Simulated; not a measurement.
**Na: scans of the energy surface**

This session takes Na and sets out to map the energy over biaxial and axial strain and look for other minima along a tetragonal path.

Program: an electronic-structure code. Level of theory: DFT LDA, scalar-relativistic, plane waves, PAW. These are calculated values, not measurements.

## (1) The starting structure

Symmetry: Pm-3m, No. 221, cubic system. The conventional cell has a = 7.023 Å, b = 7.023 Å, c = 7.023 Å, α = 90.00°, β = 90.00°, γ = 90.00°.

As a file:

```
Na
1.0
     7.02334    0.00000    0.00000
     0.00000    7.02334    0.00000
     0.00000    0.00000    7.02334
Na
1
Direct
  0.00000 0.00000 0.00000
```

It goes back to an entry of the Materials Project, which need not be the stable form.

The cell is taken as given, not relaxed at this level.

## (2) Zero of energy

Reference values: F = -1465.3479 eV; pressure -0.13 GPa; largest force 0.000 eV/Å; gap on the mesh none (metal). It was computed beforehand with the settings of the runs below.

## (3) The scan: biaxial against axial strain

The cell is strained by p along both x and y and by q along z, with fractional coordinates fixed.

## (4) Point p = -0.030, q = -0.030

File input.yaml:

```yaml
crystal:
  lattice:
    - [6.8126425764, 0.0, 0.0]
    - [0.0, 6.8126425764, 0.0]
    - [0.0, 0.0, 6.8126425764]
  atoms:
    - { symbol: Na, position: [0.0, 0.0, 0.0] }
basis:
  ecutwfc: 420
kpoints:
  mp_grid: { grid: [8, 8, 8] }
hamiltonian:
  xc: lda
scf:
  occupations: { method: gaussian, width: 0.15 }
output:
  forces: true
  stress: true
  eigenvalues: true
```

What it wrote:

```text
Warning: RAYON_NUM_THREADS=1 ignored (pool sized by the plan → 1); use --threads N
Engine: dft, aarch64-unknown-linux-gnu
Pseudopotentials: kind: paw
Pseudopotential: Na, paw, valence charge 9, recommended cutoff 420 eV (normal), Na.paw
Functional definition: SPW92
  exchange = slater_x
  correlation = pw_c
Crystal: 1 atoms, lattice volume = 316.189 Å³
Basis set: ecut = 420 eV, 6187 PW (Γ)
Bands: 9, of which v1, the nominal top of the filled ones, is band 5 counted from 1 (4 counted from 0)
Symmetry: 48 space group operations
Space group: Pm-3m (ITA 221), of the structure as read, at distance tolerance 6.8e-5 Å
k-points: 35 of 512
Non-local potential: Na, projectors of the file, l = 0: 3, l = 1: 2, l = 2: 1
PAW form: soft (Blöchl's): semilocal exchange-correlation on the pseudo side does not see the compensation charge
PAW frozen core: Na, regenerated for the run's functional, and the local potential with it (the file was generated under x = pbe(κ = 0.804, μ = 0.2195149727645171), c = pbe(β = 0.06672455060314922))
PAW one-centre angular grid: Na, 110 points (default); XC on 64 Gauss nodes
Initial density: superposition of atomic densities (neutral atoms: chi_scale 0, normalization atom), corrected by the library's trained network
Initial wavefunctions: pseudopotential atomic-orbital guess
Functional: x = slater, c = lda
SCF iter   1: F=—  HF=-1465.377912 eV  |F-HF|=—  |Δ(HF+E_count)|=         —  Δρ=1.81e-3  dr2=6.18e-3  ethr=1.77e-3  ⟨swp⟩=4.6  Hψ=2030  notcnv=0
preconditioner: auto → LDOS  [metal: Δε(μ)=0.031 eV  Ē_g=2.422 eV  σ=0.150 eV  W_gap=0.11  n_scr=18 (ndim 8)  ℏωp=2.1 eV  f_vac=0.510  D(μ)=3.51/eV (n_scr^D=18)  β→1.0]
SCF iter   2: F=—  HF=-1465.376932 eV  |F-HF|=—  |Δ(HF+E_count)|=   9.79e-4  Δρ=1.47e-3  dr2=3.22e-3  ethr=6.87e-5  ⟨swp⟩=2.0  Hψ=756  notcnv=0
SCF iter   3: F=—  HF=-1465.374842 eV  |F-HF|=—  |Δ(HF+E_count)|=   2.09e-3  Δρ=1.67e-4  dr2=4.74e-4  ethr=3.58e-5  ⟨swp⟩=2.0  Hψ=455  notcnv=0
SCF iter   4: F=—  HF=-1465.374957 eV  |F-HF|=—  |Δ(HF+E_count)|=   1.15e-4  Δρ=2.35e-5  dr2=1.03e-5  ethr=5.27e-6  ⟨swp⟩=1.7  Hψ=338  notcnv=0
SCF iter   5: F=—  HF=-1465.374956 eV  |F-HF|=—  |Δ(HF+E_count)|=   1.36e-6  Δρ=4.41e-6  dr2=2.04e-7  ethr=1.15e-7  ⟨swp⟩=1.7  Hψ=338  notcnv=0
SCF iter   6: F=-1465.374957 eV  HF=-1465.374957 eV  |F-HF|=7.66e-9  |Δ(HF+E_count)|=   7.43e-7  Δρ=6.87e-7  dr2=6.18e-9  ethr=1.11e-9  ⟨swp⟩=6.0  Hψ=1507  notcnv=0
SCF 1 converged in 6 iterations: F = -1465.374957 eV  dr2 = 6.18e-9
SCF converged after 6 iterations
Free energy (F): -1465.374957 eV
Harris-Foulkes:  -1465.374957 eV  (|F-HF|=7.66e-9)
Internal energy: -1465.335449 eV  (E = F + TS)
E sigma→0 (E₀):  -1465.355203 eV
Entropy (-TS):   -0.039508 eV (-39.508 meV/atom)
Fermi energy:    -2.250634 eV
--- Per-component energies (eV) ---
  E_band       = -284.660535
  E_kinetic    = 119.140127
  E_local      = -1922.306145  (includes V_loc(G=0)·N_el)
  E_nonlocal   = 116.442524
  E_hartree    = 744.592355
  E_xc         = -35.692689
  E_vxc        = -46.441177  (∫ρ·V_xc dr)
  E_paw        = -244.770073  (= ΣΔE_a)
  E_vpaw       = -40.682857  (= ΣTr[D̂ρ^β])
  E_aug_tail   = -0.000013  (compensation charges beyond the density's cutoff)
  E_ewald      = -242.882425
  E_core_change = 0.140890  (= ΣΔE_core)
  E_smearing   = -0.039508  (= −TS)
  E_closure    = 0.000000  (closes the sum)
  Σ components = -1465.374957   (vs F -1465.374957, Δ=0.00e0)
--- Forces (eV/Å), atoms counted from 1 ---
  atom   1  Na     0.00000000     0.00000000     0.00000000
  max |Σ_I F_I| component: 2.05e-32 eV/Å
--- Stress (GPa, compression-positive) ---
       -0.161078      -0.000000       0.000000
        0.000000      -0.161078       0.000000
        0.000000       0.000000      -0.161078
  P = ⅓ Tr σ = -0.1611 GPa (-1.611 kbar)
--- Band table (eV; the first three rows and the last of 35) ---
  k-point 0: bands = ["-55.9114", "-28.4084", "-28.4084", "-28.4084", "-2.6920", "0.6062", "0.6062", "0.6062", "0.8169"]
  k-point 1: bands = ["-55.9114", "-28.4084", "-28.4084", "-28.4084", "-2.6556", "0.1016", "0.6401", "0.6401", "1.0033"]
  k-point 2: bands = ["-55.9114", "-28.4084", "-28.4084", "-28.4084", "-2.5552", "-0.4562", "0.7327", "0.7327", "1.1596"]
  k-point 34: bands = ["-55.9114", "-28.4084", "-28.4084", "-28.4084", "-1.7641", "-0.2380", "-0.2380", "-0.2380", "0.9042"]
```

It took 3.2 s on 1 thread of an Arm CPU, shared host; peak memory 0.41 GiB.

## (5) p = -0.030, q = 0.000

Edit input.yaml of step 4 so:

```diff
@@ -4,3 +4,3 @@
     - [0.0, 6.8126425764, 0.0]
-    - [0.0, 0.0, 6.8126425764]
+    - [0.0, 0.0, 7.0233428623]
   atoms:
```

What it wrote:

```text
[... 27 lines left out ...]
SCF 1 converged in 6 iterations: F = -1465.366297 eV  dr2 = 2.63e-8
SCF converged after 6 iterations
Free energy (F): -1465.366297 eV
Harris-Foulkes:  -1465.366297 eV  (|F-HF|=1.41e-8)
Internal energy: -1465.325310 eV  (E = F + TS)
E sigma→0 (E₀):  -1465.345804 eV
Entropy (-TS):   -0.040987 eV (-40.987 meV/atom)
Fermi energy:    -2.265912 eV
--- Per-component energies (eV) ---
  E_band       = -284.759821
  E_kinetic    = 119.157802
  E_local      = -1927.262509  (includes V_loc(G=0)·N_el)
  E_nonlocal   = 116.445911
  E_hartree    = 747.011844
  E_xc         = -35.695410
  E_vxc        = -46.444755  (∫ρ·V_xc dr)
  E_paw        = -244.770592  (= ΣΔE_a)
  E_vpaw       = -40.683812  (= ΣTr[D̂ρ^β])
  E_aug_tail   = -0.000014  (compensation charges beyond the density's cutoff)
  E_ewald      = -240.353233
  E_core_change = 0.140890  (= ΣΔE_core)
  E_smearing   = -0.040987  (= −TS)
  E_closure    = -0.000000  (closes the sum)
  Σ components = -1465.366297   (vs F -1465.366297, Δ=0.00e0)
--- Forces (eV/Å), atoms counted from 1 ---
  atom   1  Na     0.00000000    -0.00000000    -0.00000000
  max |Σ_I F_I| component: 2.47e-32 eV/Å
--- Stress (GPa, compression-positive) ---
       -0.162181      -0.000000      -0.000000
       -0.000000      -0.162181      -0.000000
       -0.000000      -0.000000      -0.124046
  P = ⅓ Tr σ = -0.1495 GPa (-1.495 kbar)
--- Band table (eV; the first three rows and the last of 75) ---
  k-point 0: bands = ["-55.9227", "-28.4206", "-28.4196", "-28.4196", "-2.6874", "0.4657", "0.6075", "0.6075", "0.7536"]
  k-point 1: bands = ["-55.9227", "-28.4206", "-28.4196", "-28.4196", "-2.6553", "0.0088", "0.6373", "0.6373", "0.9811"]
  k-point 2: bands = ["-55.9227", "-28.4206", "-28.4196", "-28.4196", "-2.5680", "-0.5047", "0.7179", "0.7179", "1.1423"]
  k-point 74: bands = ["-55.9227", "-28.4206", "-28.4196", "-28.4196", "-1.8056", "-0.2856", "-0.2856", "-0.2119", "0.8451"]
```

Wall time 6.8 s (1 thread of an Arm CPU, shared host); peak memory 0.52 GiB.

## (6) At p = -0.030, q = 0.030

Edit input.yaml of step 5 so:

```diff
@@ -4,3 +4,3 @@
     - [0.0, 6.8126425764, 0.0]
-    - [0.0, 0.0, 7.0233428623]
+    - [0.0, 0.0, 7.2340431482]
   atoms:
```

What it wrote:

```text
Warning: RAYON_NUM_THREADS=1 ignored (pool sized by the plan → 1); use --threads N
[... 6 set-up lines as earlier in the session ...]
Crystal: 1 atoms, lattice volume = 335.747 Å³
Basis set: ecut = 420 eV, 6533 PW (Γ)
Bands: 9, of which v1, the nominal top of the filled ones, is band 5 counted from 1 (4 counted from 0)
Symmetry: 16 space group operations
Space group: P4/mmm (ITA 123), of the structure as read, at distance tolerance 7.0e-5 Å
k-points: 75 of 512
[... 7 set-up lines as earlier in the session ...]
SCF iter   1: F=—  HF=-1465.362459 eV  |F-HF|=—  |Δ(HF+E_count)|=         —  Δρ=1.74e-3  dr2=5.75e-3  ethr=1.77e-3  ⟨swp⟩=4.4  Hψ=4332  notcnv=0
preconditioner: auto → LDOS  [metal: Δε(μ)=0.008 eV  Ē_g=2.375 eV  σ=0.150 eV  W_gap=0.03  n_scr=18 (ndim 8)  ℏωp=2.0 eV  f_vac=0.527  D(μ)=3.74/eV (n_scr^D=18)  β→1.0]
SCF iter   2: F=—  HF=-1465.361634 eV  |F-HF|=—  |Δ(HF+E_count)|=   8.25e-4  Δρ=1.42e-3  dr2=3.11e-3  ethr=6.38e-5  ⟨swp⟩=2.0  Hψ=1627  notcnv=0
SCF iter   3: F=—  HF=-1465.359529 eV  |F-HF|=—  |Δ(HF+E_count)|=   2.11e-3  Δρ=1.43e-4  dr2=3.82e-4  ethr=3.46e-5  ⟨swp⟩=2.0  Hψ=975  notcnv=0
SCF iter   4: F=—  HF=-1465.359661 eV  |F-HF|=—  |Δ(HF+E_count)|=   1.32e-4  Δρ=2.27e-5  dr2=1.03e-5  ethr=4.24e-6  ⟨swp⟩=1.7  Hψ=728  notcnv=0
SCF iter   5: F=—  HF=-1465.359649 eV  |F-HF|=—  |Δ(HF+E_count)|=   1.21e-5  Δρ=5.31e-6  dr2=5.42e-7  ethr=1.14e-7  ⟨swp⟩=1.6  Hψ=722  notcnv=0
SCF iter   6: F=-1465.359649 eV  HF=-1465.359649 eV  |F-HF|=2.75e-8  |Δ(HF+E_count)|=   7.74e-7  Δρ=1.62e-6  dr2=6.27e-8  ethr=1.11e-9  ⟨swp⟩=6.3  Hψ=3296  notcnv=0
SCF 1 converged in 6 iterations: F = -1465.359649 eV  dr2 = 6.27e-8
SCF converged after 6 iterations
Free energy (F): -1465.359649 eV
Harris-Foulkes:  -1465.359649 eV  (|F-HF|=2.75e-8)
Internal energy: -1465.317535 eV  (E = F + TS)
E sigma→0 (E₀):  -1465.338592 eV
Entropy (-TS):   -0.042114 eV (-42.114 meV/atom)
Fermi energy:    -2.280372 eV
--- Per-component energies (eV) ---
  E_band       = -284.851819
  E_kinetic    = 119.173342
  E_local      = -1932.315163  (includes V_loc(G=0)·N_el)
  E_nonlocal   = 116.448730
  E_hartree    = 749.484344
  E_xc         = -35.698817
  E_vxc        = -46.449217  (∫ρ·V_xc dr)
  E_paw        = -244.771001  (= ΣΔE_a)
  E_vpaw       = -40.684576  (= ΣTr[D̂ρ^β])
  E_aug_tail   = -0.000014  (compensation charges beyond the density's cutoff)
  E_ewald      = -237.779847
  E_core_change = 0.140890  (= ΣΔE_core)
  E_smearing   = -0.042114  (= −TS)
  E_closure    = -0.000000  (closes the sum)
  Σ components = -1465.359649   (vs F -1465.359649, Δ=0.00e0)
--- Forces (eV/Å), atoms counted from 1 ---
  atom   1  Na     0.00000000     0.00000000     0.00000000
  max |Σ_I F_I| component: 0.00e0 eV/Å
--- Stress (GPa, compression-positive) ---
       -0.161865       0.000000       0.000000
        0.000000      -0.161865       0.000000
        0.000000       0.000000      -0.094916
  P = ⅓ Tr σ = -0.1395 GPa (-1.395 kbar)
--- Band table (eV; the first three rows and the last of 75) ---
  k-point 0: bands = ["-55.9331", "-28.4316", "-28.4297", "-28.4297", "-2.6841", "0.3405", "0.6079", "0.6079", "0.6840"]
  k-point 1: bands = ["-55.9331", "-28.4316", "-28.4297", "-28.4297", "-2.6561", "-0.0724", "0.6340", "0.6340", "0.9496"]
  k-point 2: bands = ["-55.9331", "-28.4316", "-28.4297", "-28.4297", "-2.5804", "-0.5449", "0.7039", "0.7039", "1.1239"]
  k-point 74: bands = ["-55.9331", "-28.4316", "-28.4297", "-28.4297", "-1.8417", "-0.3277", "-0.3277", "-0.1862", "0.7924"]
```

Run time: 7.2 s. Hardware: 1 thread of an Arm CPU, shared host; peak memory 0.52 GiB.

## (7) At p = 0.000, q = -0.030

Edit input.yaml of step 6 so:

```diff
@@ -2,5 +2,5 @@
   lattice:
-    - [6.8126425764, 0.0, 0.0]
-    - [0.0, 6.8126425764, 0.0]
-    - [0.0, 0.0, 7.2340431482]
+    - [7.0233428623, 0.0, 0.0]
+    - [0.0, 7.0233428623, 0.0]
+    - [0.0, 0.0, 6.8126425764]
   atoms:
```

What it wrote:

```text
[... 27 lines left out ...]
SCF 1 converged in 6 iterations: F = -1465.357308 eV  dr2 = 3.26e-8
SCF converged after 6 iterations
Free energy (F): -1465.357308 eV
Harris-Foulkes:  -1465.357308 eV  (|F-HF|=1.64e-8)
Internal energy: -1465.314628 eV  (E = F + TS)
E sigma→0 (E₀):  -1465.335968 eV
Entropy (-TS):   -0.042680 eV (-42.680 meV/atom)
Fermi energy:    -2.280652 eV
--- Per-component energies (eV) ---
  E_band       = -284.851739
  E_kinetic    = 119.176379
  E_local      = -1932.024194  (includes V_loc(G=0)·N_el)
  E_nonlocal   = 116.449515
  E_hartree    = 749.337731
  E_xc         = -35.698241
  E_vxc        = -46.448478  (∫ρ·V_xc dr)
  E_paw        = -244.771135  (= ΣΔE_a)
  E_vpaw       = -40.684812  (= ΣTr[D̂ρ^β])
  E_aug_tail   = -0.000013  (compensation charges beyond the density's cutoff)
  E_ewald      = -237.925560
  E_core_change = 0.140890  (= ΣΔE_core)
  E_smearing   = -0.042680  (= −TS)
  E_closure    = 0.000000  (closes the sum)
  Σ components = -1465.357308   (vs F -1465.357308, Δ=0.00e0)
--- Forces (eV/Å), atoms counted from 1 ---
  atom   1  Na     0.00000000     0.00000000     0.00000000
  max |Σ_I F_I| component: 4.93e-32 eV/Å
--- Stress (GPa, compression-positive) ---
       -0.124915       0.000000       0.000000
        0.000000      -0.124915       0.000000
        0.000000       0.000000      -0.164420
  P = ⅓ Tr σ = -0.1381 GPa (-1.381 kbar)
--- Band table (eV; the first three rows and the last of 75) ---
  k-point 0: bands = ["-55.9333", "-28.4310", "-28.4310", "-28.4299", "-2.6822", "0.4676", "0.4676", "0.6093", "0.7015"]
  k-point 1: bands = ["-55.9333", "-28.4310", "-28.4310", "-28.4299", "-2.6456", "0.0996", "0.5021", "0.5021", "0.8652"]
  k-point 2: bands = ["-55.9333", "-28.4310", "-28.4310", "-28.4299", "-2.5447", "-0.4551", "0.5968", "0.5968", "1.0151"]
  k-point 74: bands = ["-55.9333", "-28.4310", "-28.4310", "-28.4299", "-1.8466", "-0.3332", "-0.2593", "-0.2593", "0.8389"]
```

Run time: 6.7 s. Hardware: 1 thread of an Arm CPU, shared host; peak memory 0.52 GiB.

## (8) p = 0.000, q = 0.030

Edit input.yaml of step 7 so:

```diff
@@ -4,3 +4,3 @@
     - [0.0, 7.0233428623, 0.0]
-    - [0.0, 0.0, 6.8126425764]
+    - [0.0, 0.0, 7.2340431482]
   atoms:
```

What it wrote:

```text
[... 27 lines left out ...]
SCF 1 converged in 6 iterations: F = -1465.340685 eV  dr2 = 3.90e-8
SCF converged after 6 iterations
Free energy (F): -1465.340685 eV
Harris-Foulkes:  -1465.340685 eV  (|F-HF|=2.26e-8)
Internal energy: -1465.294395 eV  (E = F + TS)
E sigma→0 (E₀):  -1465.317540 eV
Entropy (-TS):   -0.046290 eV (-46.290 meV/atom)
Fermi energy:    -2.308136 eV
--- Per-component energies (eV) ---
  E_band       = -285.012259
  E_kinetic    = 119.213542
  E_local      = -1941.279231  (includes V_loc(G=0)·N_el)
  E_nonlocal   = 116.456570
  E_hartree    = 753.867843
  E_xc         = -35.704927
  E_vxc        = -46.457252  (∫ρ·V_xc dr)
  E_paw        = -244.772166  (= ΣΔE_a)
  E_vpaw       = -40.686669  (= ΣTr[D̂ρ^β])
  E_aug_tail   = -0.000013  (compensation charges beyond the density's cutoff)
  E_ewald      = -233.216903
  E_core_change = 0.140890  (= ΣΔE_core)
  E_smearing   = -0.046290  (= −TS)
  E_closure    = 0.000000  (closes the sum)
  Σ components = -1465.340685   (vs F -1465.340685, Δ=0.00e0)
--- Forces (eV/Å), atoms counted from 1 ---
  atom   1  Na     0.00000000     0.00000000     0.00000000
  max |Σ_I F_I| component: 0.00e0 eV/Å
--- Stress (GPa, compression-positive) ---
       -0.127402       0.000000       0.000000
        0.000000      -0.127402       0.000000
        0.000000       0.000000      -0.096996
  P = ⅓ Tr σ = -0.1173 GPa (-1.173 kbar)
--- Band table (eV; the first three rows and the last of 75) ---
  k-point 0: bands = ["-55.9516", "-28.4498", "-28.4490", "-28.4490", "-2.6721", "0.3460", "0.4715", "0.4715", "0.6037"]
  k-point 1: bands = ["-55.9516", "-28.4498", "-28.4490", "-28.4490", "-2.6439", "-0.0715", "0.4982", "0.4982", "0.8236"]
  k-point 2: bands = ["-55.9516", "-28.4498", "-28.4490", "-28.4490", "-2.5678", "-0.5422", "0.5701", "0.5701", "0.9818"]
  k-point 74: bands = ["-55.9516", "-28.4498", "-28.4490", "-28.4490", "-1.9224", "-0.3485", "-0.3485", "-0.2804", "0.7792"]
```

Wall time 7.2 s (1 thread of an Arm CPU, shared host); peak memory 0.54 GiB.

## (9) At p = 0.030, q = -0.030

Edit input.yaml of step 8 so:

```diff
@@ -2,5 +2,5 @@
   lattice:
-    - [7.0233428623, 0.0, 0.0]
-    - [0.0, 7.0233428623, 0.0]
-    - [0.0, 0.0, 7.2340431482]
+    - [7.2340431482, 0.0, 0.0]
+    - [0.0, 7.2340431482, 0.0]
+    - [0.0, 0.0, 6.8126425764]
   atoms:
```

What it wrote:

```text
Warning: RAYON_NUM_THREADS=1 ignored (pool sized by the plan → 1); use --threads N
[... 6 set-up lines as earlier in the session ...]
Crystal: 1 atoms, lattice volume = 356.515 Å³
Basis set: ecut = 420 eV, 6951 PW (Γ)
Bands: 9, of which v1, the nominal top of the filled ones, is band 5 counted from 1 (4 counted from 0)
[... 1 set-up line as earlier in the session ...]
Space group: P4/mmm (ITA 123), of the structure as read, at distance tolerance 7.1e-5 Å
k-points: 75 of 512
[... 7 set-up lines as earlier in the session ...]
SCF iter   1: F=—  HF=-1465.346072 eV  |F-HF|=—  |Δ(HF+E_count)|=         —  Δρ=1.68e-3  dr2=5.24e-3  ethr=1.77e-3  ⟨swp⟩=4.3  Hψ=4324  notcnv=0
preconditioner: auto → LDOS  [metal: Δε(μ)=0.009 eV  Ē_g=2.333 eV  σ=0.150 eV  W_gap=0.03  n_scr=18 (ndim 8)  ℏωp=2.0 eV  f_vac=0.544  D(μ)=4.03/eV (n_scr^D=18)  β→1.0]
SCF iter   2: F=—  HF=-1465.345339 eV  |F-HF|=—  |Δ(HF+E_count)|=   7.34e-4  Δρ=1.36e-3  dr2=2.98e-3  ethr=5.82e-5  ⟨swp⟩=2.0  Hψ=1627  notcnv=0
SCF iter   3: F=—  HF=-1465.343214 eV  |F-HF|=—  |Δ(HF+E_count)|=   2.12e-3  Δρ=1.16e-4  dr2=2.73e-4  ethr=3.31e-5  ⟨swp⟩=2.0  Hψ=975  notcnv=0
SCF iter   4: F=—  HF=-1465.343334 eV  |F-HF|=—  |Δ(HF+E_count)|=   1.20e-4  Δρ=2.20e-5  dr2=1.00e-5  ethr=3.03e-6  ⟨swp⟩=1.7  Hψ=730  notcnv=0
SCF iter   5: F=—  HF=-1465.343317 eV  |F-HF|=—  |Δ(HF+E_count)|=   1.64e-5  Δρ=5.35e-6  dr2=6.08e-7  ethr=1.11e-7  ⟨swp⟩=1.7  Hψ=724  notcnv=0
SCF iter   6: F=-1465.343318 eV  HF=-1465.343318 eV  |F-HF|=3.00e-8  |Δ(HF+E_count)|=   7.42e-7  Δρ=1.87e-6  dr2=9.01e-8  ethr=1.11e-9  ⟨swp⟩=6.3  Hψ=3305  notcnv=0
SCF 1 converged in 6 iterations: F = -1465.343318 eV  dr2 = 9.01e-8
SCF converged after 6 iterations
Free energy (F): -1465.343318 eV
Harris-Foulkes:  -1465.343318 eV  (|F-HF|=3.00e-8)
Internal energy: -1465.297969 eV  (E = F + TS)
E sigma→0 (E₀):  -1465.320644 eV
Entropy (-TS):   -0.045349 eV (-45.349 meV/atom)
Fermi energy:    -2.308015 eV
--- Per-component energies (eV) ---
  E_band       = -285.013780
  E_kinetic    = 119.209551
  E_local      = -1941.565335  (includes V_loc(G=0)·N_el)
  E_nonlocal   = 116.455582
  E_hartree    = 754.011205
  E_xc         = -35.705473
  E_vxc        = -46.457950  (∫ρ·V_xc dr)
  E_paw        = -244.772003  (= ΣΔE_a)
  E_vpaw       = -40.686414  (= ΣTr[D̂ρ^β])
  E_aug_tail   = -0.000014  (compensation charges beyond the density's cutoff)
  E_ewald      = -233.072373
  E_core_change = 0.140890  (= ΣΔE_core)
  E_smearing   = -0.045349  (= −TS)
  E_closure    = -0.000000  (closes the sum)
  Σ components = -1465.343318   (vs F -1465.343318, Δ=0.00e0)
--- Forces (eV/Å), atoms counted from 1 ---
  atom   1  Na     0.00000000     0.00000000     0.00000000
  max |Σ_I F_I| component: 9.86e-32 eV/Å
--- Stress (GPa, compression-positive) ---
       -0.095284       0.000000       0.000000
        0.000000      -0.095284       0.000000
        0.000000       0.000000      -0.166336
  P = ⅓ Tr σ = -0.1190 GPa (-1.190 kbar)
--- Band table (eV; the first three rows and the last of 75) ---
  k-point 0: bands = ["-55.9515", "-28.4498", "-28.4498", "-28.4477", "-2.6739", "0.3447", "0.3447", "0.5930", "0.6117"]
  k-point 1: bands = ["-55.9515", "-28.4498", "-28.4498", "-28.4477", "-2.6373", "0.0962", "0.3798", "0.3798", "0.7473"]
  k-point 2: bands = ["-55.9515", "-28.4498", "-28.4498", "-28.4477", "-2.5360", "-0.4539", "0.4765", "0.4765", "0.8911"]
  k-point 74: bands = ["-55.9515", "-28.4498", "-28.4498", "-28.4477", "-1.9174", "-0.4168", "-0.2749", "-0.2749", "0.7832"]
```

Wall time 8 s (1 thread of an Arm CPU, shared host); peak memory 0.54 GiB.

[end of part 1 of 2]
